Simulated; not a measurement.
**GeH2 (singlet): one geometry, many settings at angle H2–Ge1–H3 = 69.8°**

What do other methods and options give for GeH2 (singlet) at this geometry, and how long do they take?

The runs use an electronic-structure code, Gaussian basis; the settings change from run to run.

20 further runs of the same task are left out: 2 for a mislabelled method, 13 that didn't finish, 5 set aside as unsound or not needed.

## Step 1: The geometry

The geometry derives from a PBE0/def2-TZVP stationary point (not a proven minimum). One angle is set to the value named; bond lengths are kept. No spin-orbit coupling is included. The filled d shell of Ge may be among the frozen orbitals whatever the setting's name suggests; the logs give the count.

3 atoms, charge 0, spin multiplicity 1.

Atoms are counted from 1 here; the program's logs count them from 0.

Bond lengths: Ge1–H2 1.594 Å, Ge1–H3 1.594 Å. Angles: H2–Ge1–H3 69.8°.

## Step 2: BCCD(T) on RHF/cc-pVDZ

in.yaml

```yaml
crystal:
  periodic: [false, false, false]
  atoms:
    - {symbol: Ge, position_ang: [0.000000, -0.035303, 0.000000]}
    - {symbol: H, position_ang: [0.000000, 1.272090, -0.912044]}
    - {symbol: H, position_ang: [0.000000, 1.272085, 0.912051]}
basis:
  gaussian: {orbitals: cc-pVDZ}
magnetization: {spin_polarized: false}
correlation: {method: bccd_t, electrons: all}
```

Command:

```console
dft run in.yaml --threads 1 --pin off --events-out ev --progress --plain --max-ram 2393MiB
```

Log:

```text
Functional definition: HF
  name "HF"
  cite "Fock, Z. Phys. 61, 126 (1930) doi:10.1007/BF01340294"
  parent pbe
  exchange = exact_x
  correlation = 0
416 factors; integrals over basis functions are off by at most 1.0e-3 eV
mean field evaluation 1: about -56502.1841 eV, gradient 7.4e0 eV
mean field evaluation 2: about -56502.1859 eV, gradient 7.4e0 eV
mean field evaluation 4: about -56502.4963 eV, gradient 5.9e-1 eV
mean field evaluation 8: about -56502.4987 eV, gradient 1.7e-6 eV
mean field evaluation 16: about -56502.4985 eV, gradient 1.3e-1 eV
mean field -56502.49871251 eV, -2076.4285289157 hartree, gradient 2.7e-6 eV, S^2 0.000000; 0 other end points of the search recorded, 0 dependent functions left out
reference -56502.49871251 eV, -2076.4285289157 hartree; 17, 17 occupied and 20, 20 virtual orbitals, 416 factors
second order -3.08405817 eV of doubles, -0.00000000 eV of singles
cycle   1  -3.52869281 eV  change   -4.4e-1 eV  update   6.4e-2
cycle   2  -3.75400809 eV  change   -2.3e-1 eV  update   2.6e-2
cycle   3  -3.76661723 eV  change   -1.3e-2 eV  update   9.0e-3
cycle   4  -3.76733909 eV  change   -7.2e-4 eV  update   3.3e-3
cycle   5  -3.76693622 eV  change    4.0e-4 eV  update   7.4e-4
cycle   6  -3.76664960 eV  change    2.9e-4 eV  update   2.2e-4
cycle   7  -3.76665801 eV  change   -8.4e-6 eV  update   6.6e-5
cycle   8  -3.76669125 eV  change   -3.3e-5 eV  update   1.8e-5
perturbative correction -0.11135995 eV, -0.0040924026 hartree
Total energy: -56506.37676371 eV, -2076.5710446687 hartree
```

Run time: 0.66 s. Hardware: 1 thread of Intel Xeon 6975P-C, shared host.

From the report: correlation -3.8781 eV; largest double amplitude 0.08.

## Step 3: BCCD/cc-pVDZ

Changes to in.yaml since step 2:

```diff
@@ -8,3 +8,5 @@
   gaussian: {orbitals: cc-pVDZ}
-magnetization: {spin_polarized: false}
-correlation: {method: bccd_t, electrons: all}
+magnetization: {spin_polarized: true, initial_magnetization: 0}
+hamiltonian: {xc: {name: PBE0}, pseudopotentials: {relativity: scalar}}
+correlation: {method: bccd, electrons: all}
+scf: {lower_state_search: light}
```

Same command.

Log (excerpt; [...] marks lines left out):

```text
Functional definition: PBE0
  name "PBE0"
  cite "Adamo & Barone, J. Chem. Phys. 110, 6158 (1999) doi:10.1063/1.478522"
  cite "Perdew, Burke & Ernzerhof, Phys. Rev. Lett. 77, 3865 (1996) doi:10.1103/PhysRevLett.77.3865"
  parent pbe
[...]
416 factors; integrals over basis functions are off by at most 1.0e-3 eV
[...]
mean field -57006.49247368 eV, -2094.9499580194 hartree, gradient 3.9e-7 eV, S^2 0.000000; 2 other end points of the search recorded, 0 dependent functions left out
reference -56968.00679860 eV, -2093.5356355467 hartree; 17, 17 occupied and 20, 20 virtual orbitals, 416 factors
second order -3.27620101 eV of doubles, -0.21679202 eV of singles
cycle   1  -3.78779186 eV  change   -3.0e-1 eV  update   6.1e-2
[...]
cycle   8  -4.01246859 eV  change   -2.3e-5 eV  update   1.7e-5
Total energy: -56972.01926719 eV, -2093.6830910476 hartree
Relativity: scalar
```

Wall time 1.5 s (1 thread of Intel Xeon 6975P-C, shared host).

From the report: ⟨S²⟩ of the determinant 0.000 (pure singlet: 0.00); correlation -4.0125 eV; largest double amplitude 0.08.

## Step 4: MP2 on RHF/def2-mTZVP

in.yaml

```yaml
crystal:
  periodic: [false, false, false]
  atoms:
    - {symbol: Ge, position_ang: [0.000000, -0.035303, 0.000000]}
    - {symbol: H, position_ang: [0.000000, 1.272090, -0.912044]}
    - {symbol: H, position_ang: [0.000000, 1.272085, 0.912051]}
basis:
  gaussian: {orbitals: def2-mTZVP}
magnetization: {spin_polarized: false}
correlation: {method: mp2, electrons: outside_noble_gas}
scf: {lower_state_search: off}
```

Launched as before.

Log (excerpt; [...] marks lines left out):

```text
Functional definition: HF
  name "HF"
  cite "Fock, Z. Phys. 61, 126 (1930) doi:10.1007/BF01340294"
  parent pbe
[...]
412 factors; integrals over basis functions are off by at most 4.6e-4 eV
[...]
mean field -56503.21147414 eV, -2076.4547224222 hartree, gradient 7.0e-7 eV, S^2 0.000000; 0 other end points of the search recorded, 0 dependent functions left out
14 core orbitals not correlated: weight in the atoms' cores, before any rotation towards them, 1.000 or more for the frozen orbitals, at most 0.000 for the correlated occupied ones
reference -56503.21147414 eV, -2076.4547224222 hartree; 3, 3 occupied and 25, 25 virtual orbitals, 412 factors
second order -2.00950496 eV of doubles, -0.00000000 eV of singles
Total energy: -56505.22097910 eV, -2076.5285703675 hartree
Checks for a lower state left out: stability, starts, cluster_reference, orbital_swaps, neighbouring_geometries, increment
```

It took 0.18 s on 1 thread of Intel Xeon 6975P-C, shared host.

## Step 5: MRCISD+Q(relaxed)(4,7)/6-31G

in.yaml

```yaml
crystal:
  periodic: [false, false, false]
  atoms:
    - {symbol: Ge, position_ang: [0.000000, -0.035303, 0.000000]}
    - {symbol: H, position_ang: [0.000000, 1.272090, -0.912044]}
    - {symbol: H, position_ang: [0.000000, 1.272085, 0.912051]}
basis:
  gaussian: {orbitals: 6-31G, fitting: {mean_field: def2-universal-jkfit}}
correlation: {method: fic_mrcisd_q_relaxed, electrons: valence, active_space: {window: {electrons: 4, orbitals: 7}, states: [{multiplicity: 1, weights: [1, 1, 1]}]}}
scf: {lower_state_search: off}
```

The command is unchanged.

Log (excerpt; [...] marks lines left out):

```text
Functional definition: HF
  name "HF"
  cite "Fock, Z. Phys. 61, 126 (1930) doi:10.1007/BF01340294"
  parent pbe
[...]
302 factors; integrals over basis functions are off by at most 9.7e-2 eV
[...]
mean field -56493.84699677 eV, -2076.1105842265 hartree, gradient 8.9e-7 eV, S^2 0.000000; 0 other end points of the search recorded, 0 dependent functions left out
reference -56493.84699677 eV, -2076.1105842265 hartree; 17, 17 occupied and 16, 16 virtual orbitals, 302 factors
state -56494.90246075 eV, -2076.1493718124 hartree
state -56491.42636381 eV, -2076.0216276059 hartree
state -56491.23488287 eV, -2076.0145908114 hartree
contracted CI cycle   1: correlation 0.00000000 eV, 0.0000000000 hartree, residual 3.38e1 eV
contracted CI cycle   2: correlation -4.42280110 eV, -0.1625349424 hartree, residual 3.31e0 eV
[...]
contracted CI cycle   3: correlation -4.97951797 eV, -0.1829939103 hartree, residual 1.19e0 eV
contracted CI cycle   4: correlation -4.99804468 eV, -0.1836747542 hartree, residual 4.62e-1 eV
contracted CI cycle   5: correlation -5.00052207 eV, -0.1837657967 hartree, residual 1.79e-1 eV
contracted CI cycle   6: correlation -5.00094226 eV, -0.1837812385 hartree, residual 5.97e-2 eV
contracted CI cycle   7: correlation -5.00100019 eV, -0.1837833673 hartree, residual 2.76e-2 eV
contracted CI cycle   8: correlation -5.00101031 eV, -0.1837837391 hartree, residual 1.01e-2 eV
contracted CI cycle   9: correlation -5.00101177 eV, -0.1837837926 hartree, residual 4.21e-3 eV
contracted CI cycle  10: correlation -5.00101204 eV, -0.1837838027 hartree, residual 1.63e-3 eV
state -56491.23488287 eV, -2076.0145908114 hartree; corrected -56496.51571897 eV, -2076.2086579583 hartree
Total energy: -56497.50700066 eV, -2076.2450868886 hartree
Checks for a lower state left out: stability, starts, cluster_reference, orbital_swaps, neighbouring_geometries, increment
```

Run time: 2.7 s. Hardware: 1 thread of Intel Xeon 6975P-C, shared host.

From the report: 135 determinants; active occupations (of the averaged states) 1.63, 1.62, 0.67, 0.05, 0.03, 0.00, 0.00.

## Step 6: CCSDT(Q)/B on RHF/STO-3G

in.yaml

```yaml
crystal:
  periodic: [false, false, false]
  atoms:
    - {symbol: Ge, position_ang: [0.000000, -0.035303, 0.000000]}
    - {symbol: H, position_ang: [0.000000, 1.272090, -0.912044]}
    - {symbol: H, position_ang: [0.000000, 1.272085, 0.912051]}
basis:
  gaussian: {orbitals: STO-3G}
magnetization: {spin_polarized: false}
correlation: {method: ccsdt_q_b, electrons: valence}
output: {forces: true}
```

The command is unchanged.

Log (excerpt; [...] marks lines left out):

```text
Functional definition: HF
  name "HF"
  cite "Fock, Z. Phys. 61, 126 (1930) doi:10.1007/BF01340294"
  parent pbe
[...]
227 factors; integrals over basis functions are off by at most 3.6e-8 eV
[...]
mean field -55859.54892029 eV, -2052.8005598584 hartree, gradient 3.1e-6 eV, S^2 0.000000; 0 other end points of the search recorded, 0 dependent functions left out
9 core orbitals not correlated: weight in the atoms' cores, before any rotation towards them, 1.000 or more for the frozen orbitals, at most 0.000 for the correlated occupied ones
reference -55859.54892029 eV, -2052.8005598584 hartree; 8, 8 occupied and 3, 3 virtual orbitals, 227 factors
second order -1.00019798 eV of doubles, -0.00000000 eV of singles
cycle   1  -1.33104323 eV  change   -3.3e-1 eV  update   6.0e-2
[...]
cycle  13  -1.56157763 eV  change   -1.3e-6 eV  update   1.3e-6
perturbative correction -0.00150819 eV, -0.0000554250 hartree
[...]
Total energy: -55861.11200611 eV, -2052.8580022028 hartree
Atom 0 at     0.000000    -0.035303     0.000000 Å, force    -0.000000     3.719429     0.000010 eV/Å
Atom 1 at     0.000000     1.272090    -0.912044 Å, force     0.000000    -1.859713    -0.647011 eV/Å
Atom 2 at     0.000000     1.272085     0.912051 Å, force     0.000000    -1.859716     0.647001 eV/Å
Dipole moment:     0.000000    -0.028938    -0.000000 e Å
```

Wall time 2.7 s (1 thread of Intel Xeon 6975P-C, shared host).

From the report: correlation -1.5631 eV; T1 0.006; largest double amplitude 0.11.

## Step 7: BCCD/cc-pVDZ

Changes to in.yaml since step 6:

```diff
@@ -7,5 +7,6 @@
 basis:
-  gaussian: {orbitals: STO-3G}
+  gaussian: {orbitals: cc-pVDZ}
 magnetization: {spin_polarized: false}
-correlation: {method: ccsdt_q_b, electrons: valence}
+hamiltonian: {xc: {name: r2SCAN}}
+correlation: {method: bccd, electrons: outside_noble_gas}
 output: {forces: true}
```

Launched as before.

Log (excerpt; [...] marks lines left out):

```text
Functional definition: r2SCAN
  name "r2SCAN"
  cite "Furness, Kaplan, Ning, Perdew & Sun, J. Phys. Chem. Lett. 11, 8208 (2020) doi:10.1021/acs.jpclett.0c02405"
  cite "Furness, Kaplan, Ning, Perdew & Sun, J. Phys. Chem. Lett. 11, 9248 (2020) doi:10.1021/acs.jpclett.0c03077"
  parent r2scan
[...]
416 factors; integrals over basis functions are off by at most 1.0e-3 eV
[...]
mean field -56547.49868398 eV, -2078.0822473650 hartree, gradient 7.4e-7 eV, S^2 0.000000; 0 other end points of the search recorded, 0 dependent functions left out
14 core orbitals not correlated: weight in the atoms' cores, before any rotation towards them, 0.999 or more for the frozen orbitals, at most 0.000 for the correlated occupied ones
reference -56502.12257824 eV, -2076.4147062360 hartree; 3, 3 occupied and 20, 20 virtual orbitals, 416 factors
second order -2.45943316 eV of doubles, -0.13014068 eV of singles
cycle   1  -3.03846825 eV  change   -4.5e-1 eV  update   5.7e-2
[...]
cycle   9  -3.23871011 eV  change    5.0e-6 eV  update   3.8e-6
[...]
Total energy: -56505.36128835 eV, -2076.5337266372 hartree
Atom 0 at     0.000000    -0.035303     0.000000 Å, force     0.000000     0.701155     0.000002 eV/Å
Atom 1 at     0.000000     1.272090    -0.912044 Å, force    -0.000000    -0.350575    -1.075967 eV/Å
Atom 2 at     0.000000     1.272085     0.912051 Å, force    -0.000000    -0.350580     1.075965 eV/Å
Dipole moment:    -0.000000    -0.099245    -0.000000 e Å
```

It took 1.6 s on 1 thread of Intel Xeon 6975P-C, shared host.

From the report: correlation -3.2387 eV; largest double amplitude 0.08.

## Step 8: MP2 on UHF/6-31G

in.yaml

```yaml
crystal:
  periodic: [false, false, false]
  atoms:
    - {symbol: Ge, position_ang: [0.000000, -0.035303, 0.000000]}
    - {symbol: H, position_ang: [0.000000, 1.272090, -0.912044]}
    - {symbol: H, position_ang: [0.000000, 1.272085, 0.912051]}
basis:
  gaussian: {orbitals: 6-31G}
magnetization: {spin_polarized: true, initial_magnetization: 0}
correlation: {method: mp2, electrons: outside_noble_gas}
output: {forces: true}
```

Same command.

Log (excerpt; [...] marks lines left out):

```text
Functional definition: HF
  name "HF"
  cite "Fock, Z. Phys. 61, 126 (1930) doi:10.1007/BF01340294"
  parent pbe
[...]
314 factors; integrals over basis functions are off by at most 5.8e-4 eV
[...]
mean field -56493.84849142 eV, -2076.1106391539 hartree, gradient 3.8e-6 eV, S^2 0.000000; 2 other end points of the search recorded, 0 dependent functions left out
14 core orbitals not correlated: weight in the atoms' cores, before any rotation towards them, 0.998 or more for the frozen orbitals, at most 0.001 for the correlated occupied ones
reference -56493.84849142 eV, -2076.1106391539 hartree; 3, 3 occupied and 16, 16 virtual orbitals, 314 factors
second order -1.30539406 eV of doubles, -0.00000000 eV of singles
[...]
Total energy: -56495.15388548 eV, -2076.1586115008 hartree
Atom 0 at     0.000000    -0.035303     0.000000 Å, force     0.000000     0.342874     0.000001 eV/Å
Atom 1 at     0.000000     1.272090    -0.912044 Å, force    -0.000000    -0.171433    -1.286368 eV/Å
Atom 2 at     0.000000     1.272085     0.912051 Å, force    -0.000000    -0.171440     1.286367 eV/Å
Dipole moment:    -0.000000    -0.044157    -0.000000 e Å
```

It took 0.39 s on 1 thread of Intel Xeon 6975P-C, shared host.

From the report: ⟨S²⟩ of the determinant 0.000 (pure singlet: 0.00).

## Step 9: HF/cc-pVDZ

Changes to in.yaml since step 8:

```diff
@@ -7,5 +7,5 @@
 basis:
-  gaussian: {orbitals: 6-31G}
+  gaussian: {orbitals: cc-pVDZ}
 magnetization: {spin_polarized: true, initial_magnetization: 0}
-correlation: {method: mp2, electrons: outside_noble_gas}
-output: {forces: true}
+hamiltonian: {xc: hf}
+output: {forces: true, orbitals: {seedname: orbitals}}
```

The command is unchanged.

Log (excerpt; [...] marks lines left out):

```text
Functional definition: HF
  name "HF"
  cite "Fock, Z. Phys. 61, 126 (1930) doi:10.1007/BF01340294"
  parent pbe
[...]
416 factors; integrals over basis functions are off by at most 1.0e-3 eV
[...]
mean field -56502.49871251 eV, -2076.4285289157 hartree, gradient 3.4e-6 eV, S^2 0.000000; 0 other end points of the search recorded, 0 dependent functions left out
[...]
reference -56502.49871251 eV, -2076.4285289157 hartree; 17, 17 occupied and 20, 20 virtual orbitals, 416 factors
Total energy: -56502.49871251 eV, -2076.4285289157 hartree
Atom 0 at     0.000000    -0.035303     0.000000 Å, force     0.000000     1.292528     0.000004 eV/Å
Atom 1 at     0.000000     1.272090    -0.912044 Å, force     0.000000    -0.646261    -1.154727 eV/Å
Atom 2 at     0.000000     1.272085     0.912051 Å, force    -0.000000    -0.646267     1.154724 eV/Å
Dipole moment:    -0.000000    -0.097477    -0.000000 e Å
```

It took 0.42 s on 1 thread of Intel Xeon 6975P-C, shared host.

From the report: ⟨S²⟩ of the determinant 0.000 (pure singlet: 0.00).

## Step 10: CCSDT on UHF/def2-SVPD

Changes to in.yaml since step 9:

```diff
@@ -7,5 +7,5 @@
 basis:
-  gaussian: {orbitals: cc-pVDZ}
+  gaussian: {orbitals: def2-SVPD, point_charges: [{charge: 0.50, position_ang: [4.978, -0.314, -0.308]}]}
 magnetization: {spin_polarized: true, initial_magnetization: 0}
-hamiltonian: {xc: hf}
-output: {forces: true, orbitals: {seedname: orbitals}}
+correlation: {method: ccsdt, electrons: outside_noble_gas}
+scf: {lower_state_search: light}
```

Same command.

Log (excerpt; [...] marks lines left out):

```text
Functional definition: HF
  name "HF"
  cite "Fock, Z. Phys. 61, 126 (1930) doi:10.1007/BF01340294"
  parent pbe
[...]
881 factors; integrals over basis functions are off by at most 1.7e-7 eV
[...]
mean field -56496.15327108 eV, -2076.1953382441 hartree, gradient 2.3e-6 eV, S^2 0.049899; 6 other end points of the search recorded, 0 dependent functions left out
determinant -56496.15327108 eV, -2076.1953382441 hartree, with singles and doubles -56499.37665163 eV, -2076.3137952945 hartree
determinant -56494.00252599 eV, -2076.1162998199 hartree, with singles and doubles -56497.05607339 eV, -2076.2285156169 hartree
determinant -56493.69659717 eV, -2076.1050571432 hartree, with singles and doubles -56496.47946077 eV, -2076.2073254939 hartree
determinant -56496.15200983 eV, -2076.1952918942 hartree, with singles and doubles -56499.38618604 eV, -2076.3141456774 hartree
determinant -56496.15327108 eV, -2076.1953382441 hartree, with singles and doubles -56499.35903773 eV, -2076.3131479956 hartree
determinant -56496.15200983 eV, -2076.1952918942 hartree, with singles and doubles -56499.36031525 eV, -2076.3131949436 hartree
14 core orbitals not correlated: weight in the atoms' cores, before any rotation towards them, 1.000 or more for the frozen orbitals, at most 0.000 for the correlated occupied ones
reference -56496.15200983 eV, -2076.1952918942 hartree; 3, 3 occupied and 37, 37 virtual orbitals, 881 factors
second order -2.48259994 eV of doubles, -0.00000000 eV of singles
cycle   1  -2.98067737 eV  change   -5.0e-1 eV  update   6.7e-2
[...]
cycle  15  -3.30103241 eV  change   -1.5e-8 eV  update   1.3e-7
Total energy: -56499.45304224 eV, -2076.3166025977 hartree
```

Run time: 7.5 s. Hardware: 1 thread of Intel Xeon 6975P-C, shared host.

From the report: ⟨S²⟩ of the determinant 0.000 (pure singlet: 0.00); correlation -3.3010 eV; T1 0.014; largest double amplitude 0.09.

## Step 11: All runs side by side

Where basis and cores are those of an earlier FCI/cc-pVDZ run (-56505.6531 eV), and the state is the same kind, the miss against it is given.

```
                                                level         correlated  functions  energy (eV)  from FCI (meV)    time
                               BCCD(T) on RHF/cc-pVDZ                all         37  -56506.3768                  0.66 s
      BCCD/cc-pVDZ (on PBE0 orbitals, relativity set)                all         37  -56972.0193                   1.5 s
                                MP2 on RHF/def2-mTZVP  outside noble gas         42  -56505.2210                  0.18 s
MRCISD+Q(relaxed)(4,7)/6-31G (mean of several states)            valence         33  -56497.5070                   2.7 s
                             CCSDT(Q)/B on RHF/STO-3G            valence         20  -55861.1120                   2.7 s
                    BCCD/cc-pVDZ (on r2SCAN orbitals)  outside noble gas         37  -56505.3613           291.9   1.6 s
                                     MP2 on UHF/6-31G  outside noble gas         33  -56495.1539                  0.39 s
                                           HF/cc-pVDZ                            37  -56502.4987          3154.4  0.42 s
       CCSDT on UHF/def2-SVPD (beside a point charge)  outside noble gas         54  -56499.4530                   7.5 s
```

## Step 12: Outcome

| quantity | value |
| --- | --- |
| runs | 9 |
| quickest | MP2 on RHF/def2-mTZVP, 0.18 s |
| slowest | CCSDT on UHF/def2-SVPD (beside a point charge), 7.5 s |

In words: Total energies in different bases, with other cores or another treatment of relativity can't be set against each other. CCSDT on UHF/def2-SVPD (beside a point charge) took 42 times as long as MP2 on RHF/def2-mTZVP; the jobs differ in more than the method. Hartree-Fock, CASSCF and CASCI lack dynamic correlation by design. Cores frozen from Kohn-Sham orbitals shift the total energy.
